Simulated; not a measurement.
# BeTe5: one candidate of a structure search, part 3 of 4

Where does this trial cell of BeTe5 go when cell and atoms are let free?

DFT PBE, scalar-relativistic, plane waves, PAW. Earlier steps stand in the parts before.

### 4 Coarse relaxation, continued

The end of the coarse run is made exact in the group found at a tolerance of 0.06 Å and reduced to its primitive cell.

File input.yaml:

```yaml
crystal:
  lattice:
    - [3.5216740616, 0.0, 0.0]
    - [0.0, 3.5216740616, 0.0]
    - [0.0, 0.0, 12.8629403256]
  atoms:
    - { symbol: Be, position: [0.5, 0.5, 0.0] }
    - { symbol: Te, position: [0.5, 0.5, 0.337150044] }
    - { symbol: Te, position: [0.5, 0.5, 0.662849956] }
    - { symbol: Te, position: [0.0, 0.0, 0.1121882239] }
    - { symbol: Te, position: [0.0, 0.0, 0.8878117761] }
    - { symbol: Te, position: [0.0, 0.0, 0.5] }
basis:
  ecutwfc: 420
kpoints:
  mp_grid: { grid: [6, 6, 2] }
hamiltonian:
  xc: pbe
scf:
  occupations: { method: gaussian, width: 0.1 }
  lower_state_search: "off"
output:
  forces: true
  stress: true
  eigenvalues: true
relax:
  adjacent_minimum: "off"
  f_tol: 0.04
  max_steps: 70
  cell: { stress_tol: 0.4 }
```

On the command line:

```
> dft run input.yaml --threads 1 --pin off --max-ram 2560MiB --backend cpu --events-out ev --progress --plain --runs-dir out
```

The log of the run, cut to the lines that bear on the results:

```text
[...]
relax step   2: F+E_penalty+E_count = -34990.14530804 eV  Δ(F+E_penalty+E_count) = -1.782e-8 eV  max|allowed force component| = 2.997e-2 eV/Å  Δτ_max = 0.0000 Å  P = -0.222 GPa  Ω = 159.529 Å³  stress off target by 2.64e-1 GPa  SCF on the basis re-selected at this cell (its energy is not [...]
SCF converged after 6 iterations
Free energy (F): -34990.145308 eV
[...]
E sigma→0 (E₀):  -34990.138698 eV
[...]
  cell:  # Å, volume = 159.5286 Å³
    - [3.5216740616, 0.0, 0.0]
    - [0.0, 3.5216740616, 0.0]
    - [0.0, 0.0, 12.8629403256]
  atoms:
    - { symbol: Be, position: [0.5, 0.5, 0.0] }
    - { symbol: Te, position: [0.5, 0.5, 0.337150044] }
    - { symbol: Te, position: [0.5, 0.5, 0.662849956] }
    - { symbol: Te, position: [0.0, 0.0, 0.11218822389999998] }
    - { symbol: Te, position: [0.0, 0.0, 0.8878117761] }
    - { symbol: Te, position: [0.0, 0.0, 0.49999999999999994] }
```

Wall time 34 s (1 thread of Intel Xeon at 2.50GHz (Skylake/Cascade Lake), shared host); peak memory 0.47 GiB.

### 5 Full relaxation

The end of the coarse run is made exact in the group found at a tolerance of 0.06 Å and reduced to its primitive cell.

input.yaml, as its differences from that of step 4:

```diff
@@ -15,3 +15,3 @@
 kpoints:
-  mp_grid: { grid: [6, 6, 2] }
+  mp_grid: { grid: [10, 10, 4] }
 hamiltonian:
@@ -20,3 +20,2 @@
   occupations: { method: gaussian, width: 0.1 }
-  lower_state_search: "off"
 output:
@@ -25,6 +24,10 @@
   eigenvalues: true
+  write_density: true
+  write_potential: true
+  elf: true
+  volumetric_format: npy
 relax:
   adjacent_minimum: "off"
-  f_tol: 0.04
-  max_steps: 70
-  cell: { stress_tol: 0.4 }
+  f_tol: 0.01
+  max_steps: 80
+  cell: { stress_tol: 0.05 }
```

On the command line:

```
> dft run input.yaml --threads 1 --pin off --max-ram 2560MiB --backend cpu --events-out ev --progress --plain --runs-dir out
```

The log of the run:

```text
Warning: RAYON_NUM_THREADS=1 ignored (pool sized by the plan → 1); use --threads N
[... 9 set-up lines as earlier in the session ...]
Crystal: 6 atoms, lattice volume = 159.529 Å³
Basis set: ecut = 420 eV, 3079 PW (Γ), exchange–correlation on 48×48×180 points (8 copies of the dense FFT grid, shifted against one another)
Bands: 50, of which v1, the nominal top of the filled ones, is band 41 counted from 1 (40 counted from 0)
[... 1 set-up line as earlier in the session ...]
Space group: P4/mmm (ITA 123), of the structure as read, at distance tolerance 5.4e-5 Å
k-points: 63 of 400
[... 8 set-up lines as earlier in the session ...]
SCF iter   1: F=—  HF=-34990.128087 eV  |F-HF|=—  |Δ(HF+E_count)|=         —  Δρ=3.20e-3  dr2=1.36e-1  ethr=1.77e-3  ⟨swp⟩=11.1  Hψ=14213  notcnv=0
preconditioner: auto → Kerker (q_TF=auto, 2.442 Å⁻¹)  [metal: Δε(μ)=0.009 eV  Ē_g=8.257 eV  σ=0.100 eV  W_gap=0.05  n_scr=36 (ndim 8)  ℏωp=16.6 eV  f_vac=0.000  D(μ)=3.10/eV (n_scr^D=18)]
SCF iter   2: F=—  HF=-34990.120783 eV  |F-HF|=—  |Δ(HF+E_count)|=   7.30e-3  Δρ=1.80e-3  dr2=4.04e-2  ethr=1.65e-4  ⟨swp⟩=1.2  Hψ=3666  notcnv=0  defer=1
SCF iter   3: F=—  HF=-34990.117763 eV  |F-HF|=—  |Δ(HF+E_count)|=   3.02e-3  Δρ=3.81e-4  dr2=8.56e-4  ethr=4.92e-5  ⟨swp⟩=1.8  Hψ=3200  notcnv=0  defer=1
SCF iter   4: F=—  HF=-34990.117768 eV  |F-HF|=—  |Δ(HF+E_count)|=   5.24e-6  Δρ=1.75e-4  dr2=8.38e-5  ethr=1.04e-6  ⟨swp⟩=1.9  Hψ=3459  notcnv=0  defer=1
SCF iter   5: F=—  HF=-34990.117703 eV  |F-HF|=—  |Δ(HF+E_count)|=   6.49e-5  Δρ=3.31e-5  dr2=1.64e-5  ethr=1.02e-7  ⟨swp⟩=2.0  Hψ=3920  notcnv=0  defer=1
SCF iter   6: F=—  HF=-34990.117702 eV  |F-HF|=—  |Δ(HF+E_count)|=   6.17e-7  Δρ=1.30e-5  dr2=1.09e-6  ethr=2.00e-8  ⟨swp⟩=1.1  Hψ=3005  notcnv=0  defer=1
SCF iter   7: F=-34990.117702 eV  HF=-34990.117702 eV  |F-HF|=3.55e-9  |Δ(HF+E_count)|=   1.47e-8  Δρ=4.93e-6  dr2=5.89e-8  ethr=1.22e-10  ⟨swp⟩=13.4  Hψ=23285  notcnv=0
SCF 1 converged in 7 iterations: F = -34990.117702 eV  dr2 = 5.89e-8
relax step   1: F+E_penalty+E_count = -34990.11770231 eV  Δ(F+E_penalty+E_count) = +0.000e0 eV  max|allowed force component| = 2.782e-1 eV/Å  Δτ_max = 0.0000 Å  P = -0.285 GPa  Ω = 159.529 Å³  (7 SCF iters, dr2 threshold 1.00e-7 eV, accepted)
Crystal: 6 atoms, lattice volume = 157.844 Å³
Basis set: ecut = 420 eV, 3071 PW (Γ), exchange–correlation on 48×48×180 points (8 copies of the dense FFT grid, shifted against one another)
[... 2 set-up lines as earlier in the session ...]
iter 1 solved again at ethr=9.29e-5 eV; its pass at ethr=3.10e-3 eV (dr2=7.62e-2 eV) is discarded
SCF iter   1: F=—  HF=-34990.061383 eV  |F-HF|=—  |Δ(HF+E_count)|=         —  Δρ=2.75e-3  dr2=7.51e-2  ethr=9.29e-5  ⟨swp⟩=1.2  Hψ=14769  notcnv=0
preconditioner: auto → Kerker (q_TF=auto, 2.446 Å⁻¹)  [metal: Δε(μ)=0.019 eV  Ē_g=8.356 eV  σ=0.100 eV  W_gap=0.11  n_scr=36 (ndim 8)  ℏωp=16.7 eV  f_vac=0.000  D(μ)=2.89/eV (n_scr^D=10)]
SCF iter   2: F=—  HF=-34990.058129 eV  |F-HF|=—  |Δ(HF+E_count)|=   3.25e-3  Δρ=1.59e-3  dr2=3.82e-2  ethr=9.16e-5  ⟨swp⟩=1.0  Hψ=3150  notcnv=0
SCF iter   3: F=—  HF=-34990.055254 eV  |F-HF|=—  |Δ(HF+E_count)|=   2.87e-3  Δρ=3.81e-4  dr2=1.74e-3  ethr=4.66e-5  ⟨swp⟩=1.0  Hψ=3150  notcnv=0
SCF iter   4: F=—  HF=-34990.055177 eV  |F-HF|=—  |Δ(HF+E_count)|=   7.75e-5  Δρ=1.85e-4  dr2=1.17e-4  ethr=2.12e-6  ⟨swp⟩=2.0  Hψ=3434  notcnv=0
SCF iter   5: F=—  HF=-34990.055111 eV  |F-HF|=—  |Δ(HF+E_count)|=   6.59e-5  Δρ=4.12e-5  dr2=8.86e-6  ethr=1.43e-7  ⟨swp⟩=2.2  Hψ=4151  notcnv=0
SCF iter   6: F=—  HF=-34990.055110 eV  |F-HF|=—  |Δ(HF+E_count)|=   4.71e-7  Δρ=1.86e-5  dr2=1.23e-6  ethr=1.08e-8  ⟨swp⟩=2.0  Hψ=4760  notcnv=0
SCF iter   7: F=-34990.055110 eV  HF=-34990.055110 eV  |F-HF|=1.91e-9  |Δ(HF+E_count)|=   7.26e-9  Δρ=7.03e-6  dr2=1.42e-7  ethr=7.32e-10  ⟨swp⟩=12.2  Hψ=22699  notcnv=0
SCF 2 converged in 7 iterations: F = -34990.055110 eV  dr2 = 1.42e-7
relax step   2: F+E_penalty+E_count = -34990.05511022 eV  Δ(F+E_penalty+E_count) = +6.259e-2 eV  max|allowed force component| = 1.290e0 eV/Å  Δτ_max = 0.0932 Å  P = +0.931 GPa  Ω = 157.844 Å³  energy of the carried Pulay correction = +3.016e-4 eV  (7 SCF iters, dr2 threshold 6.00e-7 eV, rejected (line search))
Crystal: 6 atoms, lattice volume = 159.017 Å³
Basis set: ecut = 420 eV, 3103 PW (Γ), exchange–correlation on 48×48×180 points (8 copies of the dense FFT grid, shifted against one another)
iter 1 solved again at ethr=1.03e-4 eV; its pass at ethr=3.10e-3 eV (dr2=8.41e-2 eV) is discarded
SCF iter   1: F=—  HF=-34990.144827 eV  |F-HF|=—  |Δ(HF+E_count)|=         —  Δρ=2.37e-3  dr2=1.01e-1  ethr=1.03e-4  ⟨swp⟩=1.1  Hψ=15001  notcnv=0
eigensolver tolerance schedule calibrated: the retry pair's looser diagonalisation under-reported the residual by θ = 0.17 (0.11/decade); ethr = c·dr2/N_el runs at the constant in force after the calibration composes with the one it found (an armed cap, an earlier calibration), c = 7.6e-2
preconditioner: auto → Kerker (q_TF=auto, 2.443 Å⁻¹)  [metal: Δε(μ)=0.037 eV  Ē_g=8.267 eV  σ=0.100 eV  W_gap=0.21  n_scr=36 (ndim 8)  ℏωp=16.7 eV  f_vac=0.000  D(μ)=2.95/eV (n_scr^D=10)]
SCF iter   2: F=—  HF=-34990.141006 eV  |F-HF|=—  |Δ(HF+E_count)|=   3.82e-3  Δρ=1.39e-3  dr2=4.63e-2  ethr=9.43e-5  ⟨swp⟩=1.0  Hψ=3150  notcnv=0
SCF iter   3: F=—  HF=-34990.138036 eV  |F-HF|=—  |Δ(HF+E_count)|=   2.97e-3  Δρ=3.81e-4  dr2=5.28e-4  ethr=4.31e-5  ⟨swp⟩=1.0  Hψ=3150  notcnv=0
SCF iter   4: F=—  HF=-34990.138035 eV  |F-HF|=—  |Δ(HF+E_count)|=   1.10e-6  Δρ=1.58e-4  dr2=7.52e-5  ethr=4.92e-7  ⟨swp⟩=2.6  Hψ=4462  notcnv=0
SCF iter   5: F=—  HF=-34990.137942 eV  |F-HF|=—  |Δ(HF+E_count)|=   9.28e-5  Δρ=3.83e-5  dr2=1.66e-5  ethr=7.01e-8  ⟨swp⟩=2.0  Hψ=4602  notcnv=0
SCF iter   6: F=—  HF=-34990.137943 eV  |F-HF|=—  |Δ(HF+E_count)|=   5.86e-7  Δρ=1.56e-5  dr2=7.10e-7  ethr=1.54e-8  ⟨swp⟩=1.9  Hψ=3726  notcnv=0
SCF iter   7: F=—  HF=-34990.137942 eV  |F-HF|=—  |Δ(HF+E_count)|=   1.23e-6  Δρ=5.88e-6  dr2=1.55e-7  ethr=6.61e-10  ⟨swp⟩=2.7  Hψ=5374  notcnv=0
SCF iter   8: F=—  HF=-34990.137942 eV  |F-HF|=—  |Δ(HF+E_count)|=   2.27e-8  Δρ=1.57e-6  dr2=2.25e-8  ethr=1.44e-10  ⟨swp⟩=2.0  Hψ=3877  notcnv=0
SCF iter   9: F=—  HF=-34990.137942 eV  |F-HF|=—  |Δ(HF+E_count)|=  1.38e-10  Δρ=4.02e-7  dr2=4.73e-10  ethr=2.09e-11  ⟨swp⟩=1.3  Hψ=3171  notcnv=0
SCF iter  10: F=-34990.137942 eV  HF=-34990.137942 eV  |F-HF|=2.91e-11  |Δ(HF+E_count)|=  4.37e-11  Δρ=1.46e-7  dr2=4.53e-11  ethr=1.00e-12  ⟨swp⟩=8.1  Hψ=15701  notcnv=0
SCF 3 converged in 10 iterations: F = -34990.137942 eV  dr2 = 4.53e-11
relax step   3: F+E_penalty+E_count = -34990.13794172 eV  Δ(F+E_penalty+E_count) = -2.024e-2 eV  max|allowed force component| = 6.808e-2 eV/Å  Δτ_max = 0.0312 Å  P = -0.153 GPa  Ω = 159.017 Å³  energy of the carried Pulay correction = +9.126e-5 eV  (10 SCF iters, accepted)
[... 9 lines left out ...]
relax step   4: F+E_penalty+E_count = -34990.14335582 eV  Δ(F+E_penalty+E_count) = -5.414e-3 eV  max|allowed force component| = 1.461e-2 eV/Å  Δτ_max = 0.0247 Å  P = +0.071 GPa  Ω = 157.247 Å³  energy of the carried Pulay correction = +4.093e-4 eV  (5 SCF iters, dr2 threshold 6.00e-7 eV, accepted)
[... 10 lines left out ...]
relax step   5: F+E_penalty+E_count = -34990.14326128 eV  Δ(F+E_penalty+E_count) = +9.454e-5 eV  max|allowed force component| = 1.278e-2 eV/Å  Δτ_max = 0.0055 Å  P = -0.088 GPa  Ω = 157.859 Å³  energy of the carried Pulay correction = +2.990e-4 eV  (6 SCF iters, dr2 threshold 1.35e-8 eV, accepted)
[... 9 lines left out ...]
relax step   6: F+E_penalty+E_count = -34990.14342458 eV  Δ(F+E_penalty+E_count) = -1.633e-4 eV  max|allowed force component| = 6.039e-4 eV/Å  Δτ_max = 0.0020 Å  P = -0.002 GPa  Ω = 157.572 Å³  energy of the carried Pulay correction = +3.507e-4 eV  (5 SCF iters, dr2 threshold 2.19e-8 eV, accepted)
[... 1 set-up line as earlier in the session ...]
iter 1 solved again at ethr=2.19e-6 eV; its pass at ethr=3.10e-3 eV (dr2=1.79e-3 eV) is discarded
SCF iter   1: F=—  HF=-34990.143066 eV  |F-HF|=—  |Δ(HF+E_count)|=         —  Δρ=7.25e-5  dr2=2.73e-7  ethr=2.19e-6  ⟨swp⟩=3.0  Hψ=19753  notcnv=0
eigensolver tolerance schedule: the retry pair's looser diagonalisation over-reported the residual by 6561.46 of it (diagonalisation noise at an unbounded share of the residual, at the tolerance the schedule requests for it); recorded, not acted on — ethr = c·dr2/N_el stays at c = 1.0e-1
preconditioner: auto → Kerker (q_TF=auto, 2.447 Å⁻¹)  [metal: Δε(μ)=0.018 eV  Ē_g=8.296 eV  σ=0.100 eV  W_gap=0.10  n_scr=36 (ndim 8)  ℏωp=16.7 eV  f_vac=0.000  D(μ)=2.83/eV (n_scr^D=10)]
SCF iter   2: F=—  HF=-34990.143037 eV  |F-HF|=—  |Δ(HF+E_count)|=   2.86e-5  Δρ=3.67e-5  dr2=6.94e-8  ethr=3.33e-10  ⟨swp⟩=3.0  Hψ=7205  notcnv=0
SCF iter   3: F=—  HF=-34990.143054 eV  |F-HF|=—  |Δ(HF+E_count)|=   1.67e-5  Δρ=8.74e-6  dr2=6.72e-9  ethr=8.47e-11  ⟨swp⟩=1.6  Hψ=3226  notcnv=0
SCF iter   4: F=—  HF=-34990.143055 eV  |F-HF|=—  |Δ(HF+E_count)|=   9.59e-7  Δρ=6.67e-7  dr2=8.24e-10  ethr=8.20e-12  ⟨swp⟩=2.0  Hψ=3808  notcnv=0
SCF iter   5: F=—  HF=-34990.143055 eV  |F-HF|=—  |Δ(HF+E_count)|=   3.96e-9  Δρ=1.44e-7  dr2=1.32e-10  ethr=1.00e-12  ⟨swp⟩=1.6  Hψ=3275  notcnv=0
SCF iter   6: F=-34990.143055 eV  HF=-34990.143055 eV  |F-HF|=0.00e0  |Δ(HF+E_count)|=  2.18e-11  Δρ=4.50e-8  dr2=5.66e-12  ethr=1.00e-12  ⟨swp⟩=7.9  Hψ=14794  notcnv=0
SCF 7 converged in 6 iterations: F = -34990.143055 eV  dr2 = 5.66e-12
relax step   7: F+E_penalty+E_count = -34990.14305465 eV  Δ(F+E_penalty+E_count) = +3.699e-4 eV  max|allowed force component| = 7.070e-4 eV/Å  Δτ_max = 0.0000 Å  P = -0.003 GPa  Ω = 157.572 Å³  stress off target by 3.86e-3 GPa  SCF on the basis re-selected at this cell (its energy is not comparable with the rows above)  (6 SCF iters)
basis re-selected at this cell: Δ(F+E_penalty+E_count) = +3.699e-4 eV, ΔP = -0.000 GPa vs the last step (what re-selecting the basis moved, of the pressure what is left beyond the Pulay correction that the steps carried, after the strain that the cell walked since its last selection, with what the two solves' SCF thresholds leave and, on support functions, any second-order correction that the steps lacked; it is no measure of the basis error at this ecutwfc). This SCF's stress stands 3.86e-3 GPa from its target on what of the cell is left free (relax.cell.stress_tol is 5.00e-2 GPa) and its largest allowed force component is 7.07e-4 eV/Å (relax.f_tol is 1.00e-2 eV/Å): within both
SCF converged after 6 iterations
Free energy (F): -34990.143055 eV
Harris-Foulkes:  -34990.143055 eV  (|F-HF|=0.00e0)
Internal energy: -34990.128906 eV  (E = F + TS)
E sigma→0 (E₀):  -34990.135980 eV
Entropy (-TS):   -0.014149 eV (-2.358 meV/atom)
Fermi energy:    10.524920 eV
--- Per-component energies (eV) ---
  E_band       = -1181.029824
  E_kinetic    = 917.399086
  E_local      = -5866.605764  (includes V_loc(G=0)·N_el)
  E_nonlocal   = -1548.269053
  E_hartree    = 3876.770183
  E_xc         = -639.181393
  E_vxc        = -538.869805  (∫ρ·V_xc dr)
  E_paw        = -23369.250734  (= ΣΔE_a)
  E_vpaw       = -1898.223681  (= ΣTr[D̂ρ^β])
  E_aug_tail   = -0.000903  (compensation charges beyond the density's cutoff)
  E_ewald      = -8360.990327
  E_smearing   = -0.014149  (= −TS)
  E_closure    = -0.000000  (closes the sum)
  Σ components = -34990.143055   (vs F -34990.143055, Δ=0.00e0)
--- Forces (eV/Å), atoms counted from 1 ---
  atom   1  Be     0.00000000     0.00000000     0.00000000
  atom   2  Te     0.00000000     0.00000000    -0.00006627
  atom   3  Te    -0.00000000     0.00000000     0.00006627
  atom   4  Te     0.00000000     0.00000000     0.00070702
  atom   5  Te     0.00000000     0.00000000    -0.00070702
  atom   6  Te    -0.00000000     0.00000000     0.00000000
  max |Σ_I F_I| component: 3.39e-20 eV/Å
--- Stress (GPa, compression-positive) ---
       -0.003857       0.000000       0.000000
        0.000000      -0.003857      -0.000000
        0.000000      -0.000000       0.000047
  P = ⅓ Tr σ = -0.0026 GPa (-0.026 kbar)
--- Band table (eV; the first three rows and the last of 63) ---
  k-point 0: bands = ["-27.1012", "-27.0155", "-27.0155", "-26.9881", "-26.9867", "-26.9814", "-26.9814", "-26.9699", "-26.9699", "-26.9612", "-26.9381", "-26.9213", "-26.9176", "-26.9004", "-26.8971", "-26.5434", "-26.5432", "-26.5257", "-26.5253", "-26.5024", "-26.5024", "-26.5012", "-26.5012", "-26.5008", "-26.5001", "-3.4652", "-3.0991", "-1.9040", "-0.7240", "0.4907", "5.2589", "6.5541", "8.7409", "8.7409", "9.2014", "9.2014", "9.6331", "10.1209", "10.5168", "10.5168", "11.5764", "11.6015", "11.6015", "12.4448", "12.9189", "12.9189", "14.3685", "14.7040", "14.7773", "14.9142"]
  k-point 1: bands = ["-27.1012", "-27.0155", "-27.0155", "-26.9881", "-26.9867", "-26.9814", "-26.9814", "-26.9699", "-26.9699", "-26.9612", "-26.9381", "-26.9213", "-26.9176", "-26.9004", "-26.8971", "-26.5434", "-26.5432", "-26.5257", "-26.5253", "-26.5024", "-26.5024", "-26.5012", "-26.5012", "-26.5008", "-26.5001", "-3.4259", "-3.1751", "-1.7523", "-0.9424", "0.6309", "5.0032", "6.9952", "8.7660", "8.7660", "8.9603", "9.1448", "9.1448", "10.6623", "10.6623", "10.7194", "11.4061", "11.4061", "11.5384", "12.3649", "13.0261", "13.0261", "14.3277", "14.4065", "14.6946", "15.2819"]
  k-point 2: bands = ["-27.1013", "-27.0155", "-27.0155", "-26.9881", "-26.9867", "-26.9814", "-26.9814", "-26.9699", "-26.9699", "-26.9612", "-26.9381", "-26.9213", "-26.9176", "-26.9004", "-26.8971", "-26.5434", "-26.5432", "-26.5257", "-26.5253", "-26.5024", "-26.5024", "-26.5012", "-26.5012", "-26.5008", "-26.5001", "-3.3209", "-3.3126", "-1.4744", "-1.2709", "0.7524", "4.8097", "7.5622", "8.3362", "8.7985", "8.7985", "9.0837", "9.0837", "10.9607", "10.9607", "11.0677", "11.0677", "11.2613", "11.3356", "12.2725", "13.1211", "13.1211", "14.0987", "14.4793", "14.5833", "15.5712"]
  k-point 62: bands = ["-27.0920", "-27.0204", "-27.0204", "-26.9852", "-26.9852", "-26.9785", "-26.9766", "-26.9750", "-26.9750", "-26.9475", "-26.9330", "-26.9103", "-26.9066", "-26.8928", "-26.8899", "-26.5350", "-26.5348", "-26.5155", "-26.5155", "-26.5068", "-26.5068", "-26.5048", "-26.5048", "-26.4909", "-26.4903", "-1.0706", "0.1699", "0.5431", "0.7260", "1.0164", "4.9472", "4.9472", "5.0884", "5.0884", "7.1173", "7.1173", "7.1435", "7.2676", "7.2676", "8.3884", "8.5388", "8.5461", "9.8051", "9.8051", "10.0830", "11.5634", "11.6378", "13.2457", "13.2457", "15.8364"]
--- Relaxed structure (6 steps of the walk, 5 accepted, 1 SCFs on fresh bases) ---
  F+E_penalty+E_count = -34990.14305465 eV   max|allowed force component| = 7.070e-4 eV/Å   (the final SCF, on the basis selected at the relaxed cell)
  cell:  # Å, volume = 157.5719 Å³
    - [3.534257900373731, 6.252880437900314e-35, 0.0]
    - [6.252880437900314e-35, 3.534257900373731, 0.0]
    - [0.0, 0.0, 12.614859623287158]
  atoms:
    - { symbol: Be, position: [0.5, 0.5, 0.0] }
    - { symbol: Te, position: [0.5, 0.5, 0.3327331230467737] }
    - { symbol: Te, position: [0.5, 0.5, 0.6672668769532264] }
    - { symbol: Te, position: [1.025398314143084e-35, 5.69665730079491e-37, 0.11204525446895712] }
    - { symbol: Te, position: [1.025398314143084e-35, 5.69665730079491e-37, 0.887954745531043] }
    - { symbol: Te, position: [-1.025398314143084e-35, -2.8483286503974556e-36, 0.5000000000000001] }
```

Wall time 6.8 min (1 thread of Intel Xeon at 2.50GHz (Skylake/Cascade Lake), shared host); peak memory 0.66 GiB.

The steps of the relaxation:

| step | E - E(step 1) (eV/cell) | largest force component (eV/Å) | pressure (GPa) | volume (Å³) |
| --- | --- | --- | --- | --- |
| 1 | 0.0000 | 0.2782 | -0.28 | 159.53 |
| 2 | 0.0626 | 1.2898 | 0.93 | 157.84 |
| 3 | -0.0202 | 0.0681 | -0.15 | 159.02 |
| 4 | -0.0257 | 0.0146 | 0.07 | 157.25 |
| 5 | -0.0256 | 0.0128 | -0.09 | 157.86 |
| 6 | -0.0257 | 0.0006 | 0.00 | 157.57 |
| 7 | -0.0254 | 0.0007 | 0.00 | 157.57 |

Step 1 is the start. Step 7 repeats the geometry before it on a plane-wave basis chosen anew for that cell, so its energy need not be comparable with the rows above. Step 2 was tried and not accepted.

|  | before | after | change |
| --- | --- | --- | --- |
| a (Å) | 3.522 | 3.534 | +0.4 % |
| b (Å) | 3.522 | 3.534 | +0.4 % |
| c (Å) | 12.863 | 12.615 | -1.9 % |
| volume (Å³/atom) | 26.59 | 26.26 | -1.2 % |
| shortest distance (Å) | 2.878 | 2.827 | -1.8 % |
| space group (0.01 Å) | P4/mmm | P4/mmm | same |

The run keeps the 16 symmetry operations of the start, so it could not have lowered the symmetry.

Density in a lattice plane of the grid's cell (edges 3.53 and 12.61 Å, at 0.500 of the third edge), which holds Be and Te.

Values in e/Å³, 12 rows by 6 columns:
```
 0.13  0.13  0.12  0.12  0.12  0.13
 0.08  0.07  0.05  0.04  0.05  0.07
 0.07  0.12  0.33  0.52  0.33  0.12
 0.13  0.35  4.00 16.98  4.00  0.35
 0.09  0.15  0.34  0.51  0.34  0.15
 0.12  0.10  0.07  0.06  0.07  0.10
 0.09  0.15  0.34  0.51  0.34  0.15
 0.13  0.35  4.00 16.98  4.00  0.35
 0.07  0.12  0.33  0.52  0.33  0.12
 0.08  0.07  0.05  0.04  0.05  0.07
 0.13  0.13  0.12  0.12  0.12  0.13
 0.08  0.11  0.16  0.04  0.16  0.11
```
Columns run along the first of these edges and rows up along the second, over one cell in 6 and 12 even steps from the bottom left corner. Atoms in the plane (fractional): Be at (0.50, 0.00), Te at (0.50, 0.33), Te at (0.50, 0.67).

ELF in the same plane.

Values, 12 rows by 6 columns:
```
0.20 0.26 0.39 0.39 0.39 0.26
0.10 0.09 0.06 0.06 0.06 0.09
0.12 0.43 0.64 0.56 0.64 0.43
0.23 0.56 0.23 0.28 0.23 0.56
0.10 0.29 0.56 0.53 0.56 0.29
0.16 0.13 0.07 0.06 0.07 0.13
0.10 0.29 0.56 0.53 0.56 0.29
0.23 0.56 0.23 0.28 0.23 0.56
0.12 0.43 0.64 0.56 0.64 0.43
0.10 0.09 0.06 0.06 0.06 0.09
0.20 0.26 0.39 0.39 0.39 0.26
0.07 0.22 0.16 0.00 0.16 0.22
```
Columns run along the first of these edges and rows up along the second, over one cell in 6 and 12 even steps from the bottom left corner. Atoms in the plane (fractional): Be at (0.50, 0.00), Te at (0.50, 0.33), Te at (0.50, 0.67).

Both are smooth fields of the valence electrons: close to the nuclei they are not physical.

The highest ELF values outside the cores: 0.67 beside Te, off the lines to its neighbours, 1.2 Å from Te; 0.65 on the Te–Be line, 1.3 Å from Te; 0.58 on the Te–Te line, 1.3 Å from Te.

[end of part 3 of 4]
